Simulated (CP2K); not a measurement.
CaPb:

```
Pb Ca
1.0
     3.56664    0.00000    0.00000
     0.00000    3.56664    0.00000
     0.00000    0.00000    4.62751
Pb Ca
1 1
Direct
  0.50000 0.50000 0.50000
  0.00000 0.00000 0.00000
```

The cell comes from a database or a generator and needn't be the stable form of this composition.

Base run:

| Item | Value |
| --- | --- |
| Program | CP2K 2026.2 |
| Functional | PBE |
| Potentials or basis | POTENTIAL_UZH Pb GTH-PBE-q4, Ca GTH-PBE-q10; DZVP-MOLOPT-PBE-GTH basis |
| Density cutoff | 7483 eV |
| k mesh | 8 × 8 × 6 |
| Occupations | fermi-dirac, width 0.05 eV |
| Spin | no spin polarisation |

Its results: band gap on the k mesh none (metal or under the smearing width); pressure 1.9 GPa.

Question: After a change of settings the same cell gave: band gap on the k mesh none (metal or under the smearing width); pressure 6.9 GPa. Which change was it?
A. potentials or basis from POTENTIAL_UZH Pb GTH-PBE-q4, Ca GTH-PBE-q10; DZVP-MOLOPT-PBE-GTH basis to POTENTIAL_UZH Pb GTH-PBE-q4, Ca GTH-PBE-q10; ccGRB-D basis; basis sets from Pb DZVP-MOLOPT-PBE-GTH-q4, Ca DZVP-MOLOPT-PBE-GTH-q10 to Pb ccGRB-D-q4, Ca ccGRB-D-q10
B. potentials or basis from POTENTIAL_UZH Pb GTH-PBE-q4, Ca GTH-PBE-q10; DZVP-MOLOPT-PBE-GTH basis to POTENTIAL_UZH Pb GTH-PBE-q4, Ca GTH-PBE-q10; TZVP-MOLOPT-PBE-GTH basis; basis sets from Pb DZVP-MOLOPT-PBE-GTH-q4, Ca DZVP-MOLOPT-PBE-GTH-q10 to Pb TZVP-MOLOPT-PBE-GTH-q4, Ca TZVP-MOLOPT-PBE-GTH-q10
C. potentials or basis from POTENTIAL_UZH Pb GTH-PBE-q4, Ca GTH-PBE-q10; DZVP-MOLOPT-PBE-GTH basis to POTENTIAL_UZH Pb GTH-PBE-q4, Ca GTH-PBE-q10; TZV2P-MOLOPT-PBE-GTH basis; basis sets from Pb DZVP-MOLOPT-PBE-GTH-q4, Ca DZVP-MOLOPT-PBE-GTH-q10 to Pb TZV2P-MOLOPT-PBE-GTH-q4, Ca TZV2P-MOLOPT-PBE-GTH-q10

Answer: A.

Caveats: the basis of atomic orbitals isn't converged, which shifts pressures, moduli and gaps.

Run times: 4 timed runs behind this (PBE single point; inputs of 2 atoms) took 12 to 29 s of wall time each, on one thread of Arm Neoverse V2. Launch command: `OMP_NUM_THREADS=1 cp2k.psmp -i capb_scf.inp -o capb_scf.out`. The hosts were shared with other jobs.
